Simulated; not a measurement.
# TiGa4Se: a trial structure relaxed, part 3 of 3

Aim: relax a trial structure of TiGa4Se and see where it ends.

DFT PBE, scalar-relativistic, plane waves, PAW. The steps go on from the part before.

## (4) Full relaxation

The end of the coarse run is made exact in the group found at a tolerance of 0.06 Å and reduced to its primitive cell. The moments had died out, so spin is switched off.

input.yaml

```yaml
crystal:
  lattice:
    - [0.0, 3.7615818882, 3.7615818882]
    - [3.7615818882, 0.0, 3.7615818882]
    - [3.7615818882, 3.7615818882, 0.0]
  atoms:
    - { symbol: Ti, position: [0.5, 0.5, 0.5] }
    - { symbol: Ga, position: [0.620753929, 0.126415357, 0.126415357] }
    - { symbol: Ga, position: [0.126415357, 0.126415357, 0.126415357] }
    - { symbol: Ga, position: [0.126415357, 0.620753929, 0.126415357] }
    - { symbol: Ga, position: [0.126415357, 0.126415357, 0.620753929] }
    - { symbol: Se, position: [0.75, 0.75, 0.75] }
basis:
  ecutwfc: 420
kpoints:
  mp_grid: { grid: [10, 10, 10] }
hamiltonian:
  xc: pbe
scf:
  occupations: { method: gaussian, width: 0.1 }
output:
  forces: true
  stress: true
  eigenvalues: true
  write_density: true
  write_potential: true
  elf: true
  volumetric_format: npy
relax:
  adjacent_minimum: "off"
  f_tol: 0.01
  max_steps: 80
  cell: { stress_tol: 0.05 }
```

Command:

```console
> dft run input.yaml --threads 1 --pin off --max-ram 2560MiB --backend cpu --events-out ev --progress --plain --runs-dir out
```

Log:

```text
Warning: RAYON_NUM_THREADS=1 ignored (pool sized by the plan → 1); use --threads N
[... 10 set-up lines as earlier in the session ...]
Crystal: 6 atoms, lattice volume = 106.449 Å³
Basis set: ecut = 420 eV, 2085 PW (Γ), exchange–correlation on 72×72×72 points (8 copies of the dense FFT grid, shifted against one another)
Bands: 48, of which v1, the nominal top of the filled ones, is band 40 counted from 1 (39 counted from 0)
[... 1 set-up line as earlier in the session ...]
Space group: F-43m (ITA 216), of the structure as read, at distance tolerance 4.7e-5 Å
k-points: 47 of 1000 (time reversal used)
[... 7 set-up lines as earlier in the session ...]
Initial density: superposition of atomic densities (neutral atoms: chi_scale 0, normalization atom), corrected by the library's trained network
[... 2 set-up lines as earlier in the session ...]
SCF iter   1: F=—  HF=-23100.771645 eV  |F-HF|=—  |Δ(HF+E_count)|=         —  Δρ=7.43e-3  dr2=1.03e-1  ethr=1.77e-3  ⟨swp⟩=5.8  Hψ=8928  notcnv=0
preconditioner: auto → Kerker (q_TF=auto, 2.601 Å⁻¹)  [metal: Δε(μ)=0.048 eV  Ē_g=13.305 eV  σ=0.100 eV  W_gap=0.26  n_scr=26 (ndim 8)  ℏωp=28.3 eV  f_vac=0.000  D(μ)=2.89/eV (n_scr^D=14)]
SCF iter   2: F=—  HF=-23100.761403 eV  |F-HF|=—  |Δ(HF+E_count)|=   1.02e-2  Δρ=4.11e-3  dr2=3.49e-2  ethr=1.29e-4  ⟨swp⟩=1.0  Hψ=2632  notcnv=0
SCF iter   3: F=—  HF=-23100.755974 eV  |F-HF|=—  |Δ(HF+E_count)|=   5.43e-3  Δρ=9.84e-4  dr2=1.52e-3  ethr=4.36e-5  ⟨swp⟩=2.0  Hψ=2582  notcnv=0
SCF iter   4: F=—  HF=-23100.755314 eV  |F-HF|=—  |Δ(HF+E_count)|=   6.60e-4  Δρ=5.91e-4  dr2=5.46e-4  ethr=1.90e-6  ⟨swp⟩=2.0  Hψ=3621  notcnv=0
SCF iter   5: F=—  HF=-23100.755226 eV  |F-HF|=—  |Δ(HF+E_count)|=   8.80e-5  Δρ=1.68e-4  dr2=4.61e-5  ethr=6.83e-7  ⟨swp⟩=2.4  Hψ=3644  notcnv=0
SCF iter   6: F=—  HF=-23100.755220 eV  |F-HF|=—  |Δ(HF+E_count)|=   5.98e-6  Δρ=4.55e-5  dr2=2.62e-6  ethr=5.77e-8  ⟨swp⟩=2.0  Hψ=3997  notcnv=0  defer=1
SCF iter   7: F=—  HF=-23100.755220 eV  |F-HF|=—  |Δ(HF+E_count)|=   1.32e-7  Δρ=1.59e-5  dr2=2.86e-7  ethr=3.27e-9  ⟨swp⟩=2.0  Hψ=4003  notcnv=0  defer=1
SCF iter   8: F=-23100.755220 eV  HF=-23100.755220 eV  |F-HF|=8.64e-9  |Δ(HF+E_count)|=   1.34e-7  Δρ=4.35e-6  dr2=2.23e-8  ethr=1.25e-10  ⟨swp⟩=12.5  Hψ=17595  notcnv=0
SCF 1 converged in 8 iterations: F = -23100.755220 eV  dr2 = 2.23e-8
  Residual-converged pass: ⟨swp⟩=1.0  Hψ=2445  notcnv=0  max |occ|·‖R‖ = 7.1e-9 eV (tolerance 1.0e-8 eV)  dr2=2.23e-8  dr2_onsite=3.66e-9  max |Δocc| = 2.6e-11
relax step   1: F+E_penalty+E_count = -23100.75522008 eV  Δ(F+E_penalty+E_count) = +0.000e0 eV  max|allowed force component| = 4.099e-2 eV/Å  Δτ_max = 0.0000 Å  P = -0.045 GPa  Ω = 106.449 Å³  (8 SCF iters, dr2 threshold 1.00e-7 eV, accepted)
Crystal: 6 atoms, lattice volume = 106.334 Å³
Initial density: handed on by an earlier stage of this run
Initial wavefunctions: those handed on with the density
iter 1 solved again at ethr=1.90e-7 eV; its pass at ethr=3.10e-3 eV (dr2=1.52e-4 eV) is discarded
SCF iter   1: F=—  HF=-23100.755759 eV  |F-HF|=—  |Δ(HF+E_count)|=         —  Δρ=3.74e-4  dr2=1.55e-4  ethr=1.90e-7  ⟨swp⟩=2.0  Hψ=9258  notcnv=0
preconditioner: auto → Kerker (q_TF=auto, 2.602 Å⁻¹)  [metal: Δε(μ)=0.036 eV  Ē_g=13.212 eV  σ=0.100 eV  W_gap=0.20  n_scr=26 (ndim 8)  ℏωp=28.4 eV  f_vac=0.000  D(μ)=2.92/eV (n_scr^D=14)]
SCF iter   2: F=—  HF=-23100.755733 eV  |F-HF|=—  |Δ(HF+E_count)|=   2.62e-5  Δρ=2.00e-4  dr2=5.79e-5  ethr=1.90e-7  ⟨swp⟩=1.0  Hψ=2258  notcnv=0
SCF iter   3: F=—  HF=-23100.755717 eV  |F-HF|=—  |Δ(HF+E_count)|=   1.57e-5  Δρ=3.33e-5  dr2=1.55e-6  ethr=7.24e-8  ⟨swp⟩=2.0  Hψ=3723  notcnv=0
SCF iter   4: F=—  HF=-23100.755717 eV  |F-HF|=—  |Δ(HF+E_count)|=   1.59e-7  Δρ=1.00e-5  dr2=1.07e-7  ethr=1.94e-9  ⟨swp⟩=2.0  Hψ=4098  notcnv=0
iter 5 did not close the SCF: its close was put off for the readings that it lacked (scf_convergence_deferred on its scf_iter line)
SCF iter   5: F=-23100.755717 eV  HF=-23100.755717 eV  |F-HF|=4.49e-9  |Δ(HF+E_count)|=   1.66e-7  Δρ=3.48e-6  dr2=1.64e-8  ethr=1.33e-10  ⟨swp⟩=2.1  Hψ=4111  notcnv=0
SCF iter   6: F=-23100.755717 eV  HF=-23100.755717 eV  |F-HF|=8.28e-9  |Δ(HF+E_count)|=   4.59e-9  Δρ=1.89e-6  dr2=3.06e-9  ethr=2.05e-11  ⟨swp⟩=5.1  Hψ=14030  notcnv=0
SCF 2 converged in 6 iterations: F = -23100.755717 eV  dr2 = 3.06e-9
relax step   2: F+E_penalty+E_count = -23100.75571714 eV  Δ(F+E_penalty+E_count) = -4.971e-4 eV  max|allowed force component| = 2.709e-4 eV/Å  Δτ_max = 0.0033 Å  P = +0.025 GPa  Ω = 106.334 Å³  energy of the carried Pulay correction = +2.938e-5 eV  (6 SCF iters, dr2 threshold 1.05e-7 eV, accepted)
Initial wavefunctions: pseudopotential atomic-orbital guess (no wavefunctions were taken with the density)
iter 1 solved again at ethr=1.20e-8 eV; its pass at ethr=3.10e-3 eV (dr2=9.56e-6 eV) is discarded
SCF iter   1: F=—  HF=-23100.755677 eV  |F-HF|=—  |Δ(HF+E_count)|=         —  Δρ=1.49e-6  dr2=1.68e-9  ethr=1.20e-8  ⟨swp⟩=2.9  Hψ=14075  notcnv=0
SCF iter   2: F=—  HF=-23100.755678 eV  |F-HF|=—  |Δ(HF+E_count)|=   9.58e-7  Δρ=2.32e-6  dr2=2.79e-9  ethr=2.10e-12  ⟨swp⟩=3.0  Hψ=5665  notcnv=0
SCF iter   3: F=—  HF=-23100.755678 eV  |F-HF|=—  |Δ(HF+E_count)|=  5.82e-11  Δρ=1.10e-6  dr2=6.57e-10  ethr=2.10e-12  ⟨swp⟩=2.0  Hψ=3257  notcnv=0
SCF iter   4: F=—  HF=-23100.755678 eV  |F-HF|=—  |Δ(HF+E_count)|=  6.18e-11  Δρ=4.24e-7  dr2=1.15e-10  ethr=1.00e-12  ⟨swp⟩=1.0  Hψ=2256  notcnv=0
iter 5 did not close the SCF: its close was put off for the readings that it lacked (scf_convergence_deferred on its scf_iter line)
SCF iter   5: F=-23100.755678 eV  HF=-23100.755678 eV  |F-HF|=3.64e-12  |Δ(HF+E_count)|=  3.64e-12  Δρ=1.13e-7  dr2=1.12e-11  ethr=1.00e-12  ⟨swp⟩=1.0  Hψ=2256  notcnv=0
SCF iter   6: F=-23100.755678 eV  HF=-23100.755678 eV  |F-HF|=3.64e-12  |Δ(HF+E_count)|=  3.64e-12  Δρ=3.28e-8  dr2=1.55e-12  ethr=1.00e-12  ⟨swp⟩=4.0  Hψ=10276  notcnv=0
SCF 3 converged in 6 iterations: F = -23100.755678 eV  dr2 = 1.55e-12
relax step   3: F+E_penalty+E_count = -23100.75567810 eV  Δ(F+E_penalty+E_count) = +3.904e-5 eV  max|allowed force component| = 2.740e-4 eV/Å  Δτ_max = 0.0000 Å  P = +0.026 GPa  Ω = 106.334 Å³  stress off target by 2.56e-2 GPa  SCF on the basis re-selected at this cell (its energy is not comparable with the rows above)  (6 SCF iters)
basis re-selected at this cell: Δ(F+E_penalty+E_count) = +3.904e-5 eV, ΔP = +0.000 GPa vs the last step (what re-selecting the basis moved, of the pressure what is left beyond the Pulay correction that the steps carried, after the strain that the cell walked since its last selection, with what the two solves' SCF thresholds leave and, on support functions, any second-order correction that the steps lacked; it is no measure of the basis error at this ecutwfc). This SCF's stress stands 2.56e-2 GPa from its target on what of the cell is left free (relax.cell.stress_tol is 5.00e-2 GPa) and its largest allowed force component is 2.74e-4 eV/Å (relax.f_tol is 1.00e-2 eV/Å): within both
SCF converged after 6 iterations
Free energy (F): -23100.755678 eV
Harris-Foulkes:  -23100.755678 eV  (|F-HF|=3.64e-12)
Internal energy: -23100.741081 eV  (E = F + TS)
E sigma→0 (E₀):  -23100.748380 eV
Entropy (-TS):   -0.014597 eV (-2.433 meV/atom)
Fermi energy:    11.392268 eV
--- Per-component energies (eV) ---
  E_band       = -577.793016
  E_kinetic    = 850.090476
  E_local      = -9899.187679  (includes V_loc(G=0)·N_el)
  E_nonlocal   = 1107.215464
  E_hartree    = 4700.440211
  E_xc         = -479.553519
  E_vxc        = -453.688459  (∫ρ·V_xc dr)
  E_paw        = -10906.109033  (= ΣΔE_a)
  E_vpaw       = -1583.102357  (= ΣTr[D̂ρ^β])
  E_aug_tail   = -0.000868  (compensation charges beyond the density's cutoff)
  E_ewald      = -8473.636132
  E_smearing   = -0.014597  (= −TS)
  E_closure    = -0.000000  (closes the sum)
  Σ components = -23100.755678   (vs F -23100.755678, Δ=0.00e0)
--- Forces (eV/Å), atoms counted from 1 ---
  atom   1  Ti    -0.00000000    -0.00000000    -0.00000000
  atom   2  Ga     0.00027400    -0.00027400    -0.00027400
  atom   3  Ga     0.00027400     0.00027400     0.00027400
  atom   4  Ga    -0.00027400     0.00027400    -0.00027400
  atom   5  Ga    -0.00027400    -0.00027400     0.00027400
  atom   6  Se    -0.00000000    -0.00000000    -0.00000000
  max |Σ_I F_I| component: 3.67e-16 eV/Å
--- Stress (GPa, compression-positive) ---
        0.025598       0.000000      -0.000000
        0.000000       0.025598       0.000000
       -0.000000       0.000000       0.025598
  P = ⅓ Tr σ = 0.0256 GPa (0.256 kbar)
--- Band table (eV; the first three rows and the last of 47) ---
  k-point 0: bands = ["-45.9559", "-36.6700", "-36.6700", "-36.6695", "-36.6695", "-36.6695", "-22.1981", "-22.1981", "-22.1981", "-3.9269", "-3.6821", "-3.6821", "-3.6821", "-3.6277", "-3.6277", "-3.4420", "-3.4420", "-3.4420", "-3.2449", "-3.2449", "-3.2449", "-3.2270", "-3.2270", "-3.2060", "-3.2060", "-3.2060", "-3.0354", "-3.0354", "-3.0354", "-2.3195", "2.2733", "7.0061", "7.0061", "7.0061", "7.1761", "8.7084", "8.7084", "8.7084", "10.0105", "10.0105", "10.9405", "10.9405", "10.9405", "13.2042", "13.2042", "13.2042", "14.2438", "14.3928"]
  k-point 1: bands = ["-45.9559", "-36.6700", "-36.6700", "-36.6695", "-36.6695", "-36.6695", "-22.1981", "-22.1981", "-22.1981", "-3.9146", "-3.6795", "-3.6736", "-3.6736", "-3.6216", "-3.6216", "-3.4451", "-3.4376", "-3.4376", "-3.2485", "-3.2485", "-3.2450", "-3.2295", "-3.2295", "-3.2197", "-3.2067", "-3.2067", "-3.0495", "-3.0495", "-3.0354", "-2.2778", "2.2217", "6.4632", "6.9632", "6.9632", "7.2212", "8.6440", "8.6440", "9.4380", "10.0365", "10.0365", "10.7206", "11.1277", "11.1277", "13.2152", "13.2152", "13.2794", "14.4857", "14.4857"]
  k-point 2: bands = ["-45.9559", "-36.6700", "-36.6700", "-36.6695", "-36.6695", "-36.6695", "-22.1983", "-22.1981", "-22.1981", "-3.8813", "-3.6709", "-3.6560", "-3.6560", "-3.5973", "-3.5973", "-3.4528", "-3.4247", "-3.4247", "-3.2627", "-3.2627", "-3.2592", "-3.2454", "-3.2334", "-3.2334", "-3.2091", "-3.2091", "-3.0890", "-3.0890", "-3.0354", "-2.1628", "2.0840", "5.6055", "6.8678", "6.8678", "7.4533", "8.4469", "8.4469", "10.1069", "10.2280", "10.2280", "11.0158", "11.5212", "11.5212", "13.2460", "13.2460", "13.3215", "14.7715", "14.7715"]
  k-point 46: bands = ["-45.9559", "-36.6700", "-36.6700", "-36.6695", "-36.6695", "-36.6695", "-22.1987", "-22.1985", "-22.1984", "-3.6395", "-3.6210", "-3.5914", "-3.5822", "-3.4842", "-3.4538", "-3.4528", "-3.4220", "-3.3690", "-3.3655", "-3.3506", "-3.3349", "-3.3065", "-3.2944", "-3.2477", "-3.2467", "-3.2273", "-3.2182", "-3.1751", "-3.1742", "-1.6548", "2.6201", "2.6683", "4.9247", "6.7444", "8.0246", "8.7070", "10.2271", "10.8782", "11.2824", "11.3678", "11.7778", "12.4414", "12.9599", "13.2140", "13.4593", "13.8018", "15.3965", "15.7869"]
--- Relaxed structure (2 steps of the walk, 2 accepted, 1 SCFs on fresh bases) ---
  F+E_penalty+E_count = -23100.75567810 eV   max|allowed force component| = 2.740e-4 eV/Å   (the final SCF, on the basis selected at the relaxed cell)
  cell:  # Å, volume = 106.3335 Å³
    - [9.553822561679233e-34, 3.7602210190947747, 3.7602210190947747]
    - [3.7602210190947747, 2.534947586365556e-33, 3.7602210190947747]
    - [3.7602210190947747, 3.7602210190947747, 2.2929174148030153e-33]
  atoms:
    - { symbol: Ti, position: [0.49999999999999994, 0.49999999999999994, 0.49999999999999994] }
    - { symbol: Ga, position: [0.6215047821083566, 0.12616507263054777, 0.12616507263054777] }
    - { symbol: Ga, position: [0.12616507263054777, 0.12616507263054777, 0.12616507263054777] }
    - { symbol: Ga, position: [0.12616507263054777, 0.6215047821083566, 0.12616507263054777] }
    - { symbol: Ga, position: [0.12616507263054777, 0.12616507263054777, 0.6215047821083566] }
    - { symbol: Se, position: [0.7499999999999999, 0.7499999999999999, 0.7499999999999999] }
```

Wall time 2.5 min (1 thread of Arm Neoverse N1, shared host); peak memory 0.5 GiB.

Relaxation path:

| step | E - E(step 1) (eV/cell) | largest force component (eV/Å) | pressure (GPa) | volume (Å³) |
| --- | --- | --- | --- | --- |
| 1 | 0.0000 | 0.0410 | -0.05 | 106.45 |
| 2 | -0.0005 | 0.0003 | 0.03 | 106.33 |
| 3 | -0.0005 | 0.0003 | 0.03 | 106.33 |

Step 1 is the start. Step 3 repeats the geometry before it on a plane-wave basis chosen anew for that cell, so its energy need not be comparable with the rows above.

Lengths and angles in the start's conventional setting:

|  | before | after | change |
| --- | --- | --- | --- |
| a (Å) | 7.523 | 7.520 | 0.0 % |
| b (Å) | 7.523 | 7.520 | 0.0 % |
| c (Å) | 7.523 | 7.520 | 0.0 % |
| volume (Å³/atom) | 17.74 | 17.72 | -0.1 % |
| shortest distance (Å) | 2.630 | 2.634 | +0.2 % |
| space group (0.01 Å) | F-43m | F-43m | same |

The run keeps the 24 symmetry operations of the start, so it could not have lowered the symmetry.

The maps below are laid out on this run's own conventional cell (a, b, c = 7.520, 7.520, 7.520 Å).

Density in a lattice plane of the grid's cell (edges 7.52 and 7.52 Å, at 0.126 of the third edge), which holds Ga.

Ten even steps from ' ' (0.11 e/Å³) to '@' (29.82 e/Å³):
```
                                                
    --@@==                                      
    --@@==                                      
      ..                                        
                                                
                  ..                            
                ==@@--                          
                ==@@--                          
                                                
                                                
                                                
                            --@@==              
                            --@@==              
                              ..                
                                                
                                          ..    
                                        ==@@--  
                                        ==@@--  
                                                
                                                
```
Columns run along the first of these edges and rows up along the second, over one cell in 24 and 20 even steps from the bottom left corner. Atoms in the plane (fractional): Ga at (0.13, 0.87), Ga at (0.63, 0.37), Ga at (0.37, 0.63), Ga at (0.87, 0.13).

ELF in the same plane.

Ten even steps from '0' (0.05) to '9' (0.75):
```
432123354211110012222234
320002356421000244431123
320002356653112588764212
332123455554323699987422
343334443334323689998632
345555432123322478999632
135665320002321246788521
012465320002332112444200
111245332123443222221001
320023333334543333332002
110012222234432123354211
000244431123320002356421
112588764212320002356653
323699987422332123455554
323689998632343334443334
322478999632345555432123
321246788521135665320002
332112444200012465320002
443222221001111245332123
543333332002320023333334
```
Columns run along the first of these edges and rows up along the second, over one cell in 24 and 20 even steps from the bottom left corner. Atoms in the plane (fractional): Ga at (0.13, 0.87), Ga at (0.63, 0.37), Ga at (0.37, 0.63), Ga at (0.87, 0.13).

Both are smooth fields of the valence electrons: close to the nuclei they are not physical.

Maxima of ELF outside the ion cores: 0.80 in the shell around Se, 0.9 Å from Se; 0.51 between the atoms, 1.6 Å from Ga.

## (5) A run with other settings

input.yaml

```yaml
crystal:
  lattice:
    - [0.0, 3.7602210191, 3.7602210191]
    - [3.7602210191, 0.0, 3.7602210191]
    - [3.7602210191, 3.7602210191, 0.0]
  atoms:
    - { symbol: Ti, position: [0.5, 0.5, 0.5] }
    - { symbol: Ga, position: [0.6215047821, 0.1261650726, 0.1261650726] }
    - { symbol: Ga, position: [0.1261650726, 0.1261650726, 0.1261650726] }
    - { symbol: Ga, position: [0.1261650726, 0.6215047821, 0.1261650726] }
    - { symbol: Ga, position: [0.1261650726, 0.1261650726, 0.6215047821] }
    - { symbol: Se, position: [0.75, 0.75, 0.75] }
basis:
  ecutwfc: 420
kpoints:
  mp_grid: { grid: [10, 10, 10] }
hamiltonian:
  xc: pbe
scf:
  occupations: { method: gaussian, width: 0.1 }
  max_iter: 5
output:
  forces: true
  eigenvalues: true
  stress: true
```

Command:

```console
> dft run input.yaml --threads 1 --pin off --max-ram 2560MiB --backend cpu --events-out ev --progress --plain --runs-dir out
```

Log:

```text
Warning: RAYON_NUM_THREADS=1 ignored (pool sized by the plan → 1); use --threads N
[... 10 set-up lines as earlier in the session ...]
Crystal: 6 atoms, lattice volume = 106.334 Å³
Basis set: ecut = 420 eV, 2085 PW (Γ), exchange–correlation on 72×72×72 points (8 copies of the dense FFT grid, shifted against one another)
Bands: 48, of which v1, the nominal top of the filled ones, is band 40 counted from 1 (39 counted from 0)
[... 2 set-up lines as earlier in the session ...]
k-points: 47 of 1000 (time reversal used)
[... 10 set-up lines as earlier in the session ...]
SCF iter   1: F=—  HF=-23100.772184 eV  |F-HF|=—  |Δ(HF+E_count)|=         —  Δρ=7.50e-3  dr2=1.05e-1  ethr=1.77e-3  ⟨swp⟩=5.8  Hψ=8905  notcnv=0
preconditioner: auto → Kerker (q_TF=auto, 2.602 Å⁻¹)  [metal: Δε(μ)=0.045 eV  Ē_g=13.309 eV  σ=0.100 eV  W_gap=0.25  n_scr=26 (ndim 8)  ℏωp=28.4 eV  f_vac=0.000  D(μ)=2.91/eV (n_scr^D=14)]
SCF iter   2: F=—  HF=-23100.761881 eV  |F-HF|=—  |Δ(HF+E_count)|=   1.03e-2  Δρ=4.15e-3  dr2=3.54e-2  ethr=1.31e-4  ⟨swp⟩=1.0  Hψ=2632  notcnv=0
SCF iter   3: F=—  HF=-23100.756421 eV  |F-HF|=—  |Δ(HF+E_count)|=   5.46e-3  Δρ=9.66e-4  dr2=1.46e-3  ethr=4.42e-5  ⟨swp⟩=6.1  Hψ=12722  notcnv=0
SCF iter   4: F=—  HF=-23100.755764 eV  |F-HF|=—  |Δ(HF+E_count)|=   6.57e-4  Δρ=5.70e-4  dr2=5.25e-4  ethr=1.83e-6  ⟨swp⟩=3.9  Hψ=11408  notcnv=0
SCF iter   5: F=—  HF=-23100.755688 eV  |F-HF|=—  |Δ(HF+E_count)|=   7.58e-5  Δρ=1.62e-4  dr2=4.37e-5  ethr=6.56e-7  ⟨swp⟩=3.1  Hψ=7297  notcnv=0
Error: did not converge after 5 iterations: dr2 = 4.37e-5 (threshold 1.00e-7), under the density mixer `msr1`, which `scf.mixing.algorithm: auto` chose by the deck's other keys (type `scf.mixing.algorithm: msr1` to keep it); raise `scf.max_iter`, which need not help a stalled SCF, or adjust the mixing (`scf.mixing`) or, under a smearing, its width (`scf.occupations.width`, in either direction: another width is another result); this SCF holds its density and magnetisation to the symmetry operations that it keeps, and cannot end on a state that breaks one of them: if the state sought breaks one, re-run with `crystal.symmetry.detect: false`, without `crystal.symmetry.time_reversal: true`, on a non-collinear deck whose state breaks time reversal, with `crystal.symmetry.time_reversal: false` beside it (there exact exchange or a DFT+U term alone can polarise the run; a magnetic state wants starting moments), where the deck allows it (that run may end on another state, and need not converge either); this run sums exchange and correlation on more points than the dense box has (`basis.xc_grid`), where a deck that converges on the dense box may not converge: try another level (where the key is left out runs that use forces, runs that use the stress, dielectric runs by a finite field, finite-displacement phonons, runs of phonons.displacement_patterns under a GGA or a meta-GGA, phonons by method: dfpt, dielectric runs by the response, runs on support functions, runs on PAW files under a meta-GGA or a hybrid on one, runs at kind: all_electron or under a hybrid on a GGA, runs under a text's formulas of a gradient, and runs on PAW files that evaluate rPW86 or Becke's exchange or LYP's correlation can take a finer level, which can go by the root key accuracy; a number is taken as typed), or, where it is served, `1`, the dense box, on which forces and the stress change with where the atoms sit on the grid; a lower level also moves a field's Born charges, by the response (dielectric, § Limitations, in the input reference) or by a finite field; under a meta-GGA, try another mixer (`scf.mixing.algorithm: anderson` or `broyden`); mind that the stability of the state on which such a run converges can go unchecked at the default of `scf.lower_state_search`; see `basis.xc_grid`, Limitations — the other mixer that `auto` picks from is left to try (`scf.mixing.algorithm: broyden`); it can need more iterations, either can converge an SCF that the other leaves open, and the two can end on different states; the input reference at `scf.mixing.algorithm` says more, and from which start to try it
```

It took 42 s on 1 thread of Arm Neoverse N1, shared host; peak memory 0.43 GiB.

Convergence of the two runs. The quantity is the density residual dr2, in eV.

| cycle | this run | step 4 |
| --- | --- | --- |
| 1 | 0.105 | 0.103 |
| 2 | 0.0354 | 0.0349 |
| 3 | 0.00146 | 0.00152 |
| 4 | 5.2e-4 | 5.5e-4 |
| 5 | 4.4e-5 | 4.6e-5 |
| 6 | - | 2.6e-6 |
| 7 | - | 2.9e-7 |
| 8 | - | 2.2e-8 |

## (6) Reading the log

No self-consistency after 5 cycles. The density residual dr2 fell from 0.105 to 4.4e-5 eV (threshold 1.0e-7) and was still falling. Nothing that it prints is a result.

Look at the input: scf.max_iter is 5. The run was allowed too few self-consistency cycles to reach its threshold.

Remedy: delete scf.max_iter (the default then holds).

## (7) Results

What follows sums up all 3 parts. Changes of volume or cell count from the first structure of part 1.

| quantity | value |
| --- | --- |
| symmetry at the end (tolerance 0.05 Å) | space group F-43m (No. 216) |
| conventional cell | a = 7.520 Å, b = 7.520 Å, c = 7.520 Å, α = 90.00°, β = 90.00°, γ = 90.00° |
| volume | 17.72 Å³/atom |
| energy over the elements | +0.01 eV/atom |
| gap on the mesh | none (metal) |

The space group F-43m (No. 216) is kept, and the volume per atom shrinks by 15.0 % from the first guess. The formation energy of this structure is too near zero to say whether it is bound against the elements. No finished test with a distortion of lower symmetry is shown, so the end may be a saddle point. Other magnetic orders were not searched.
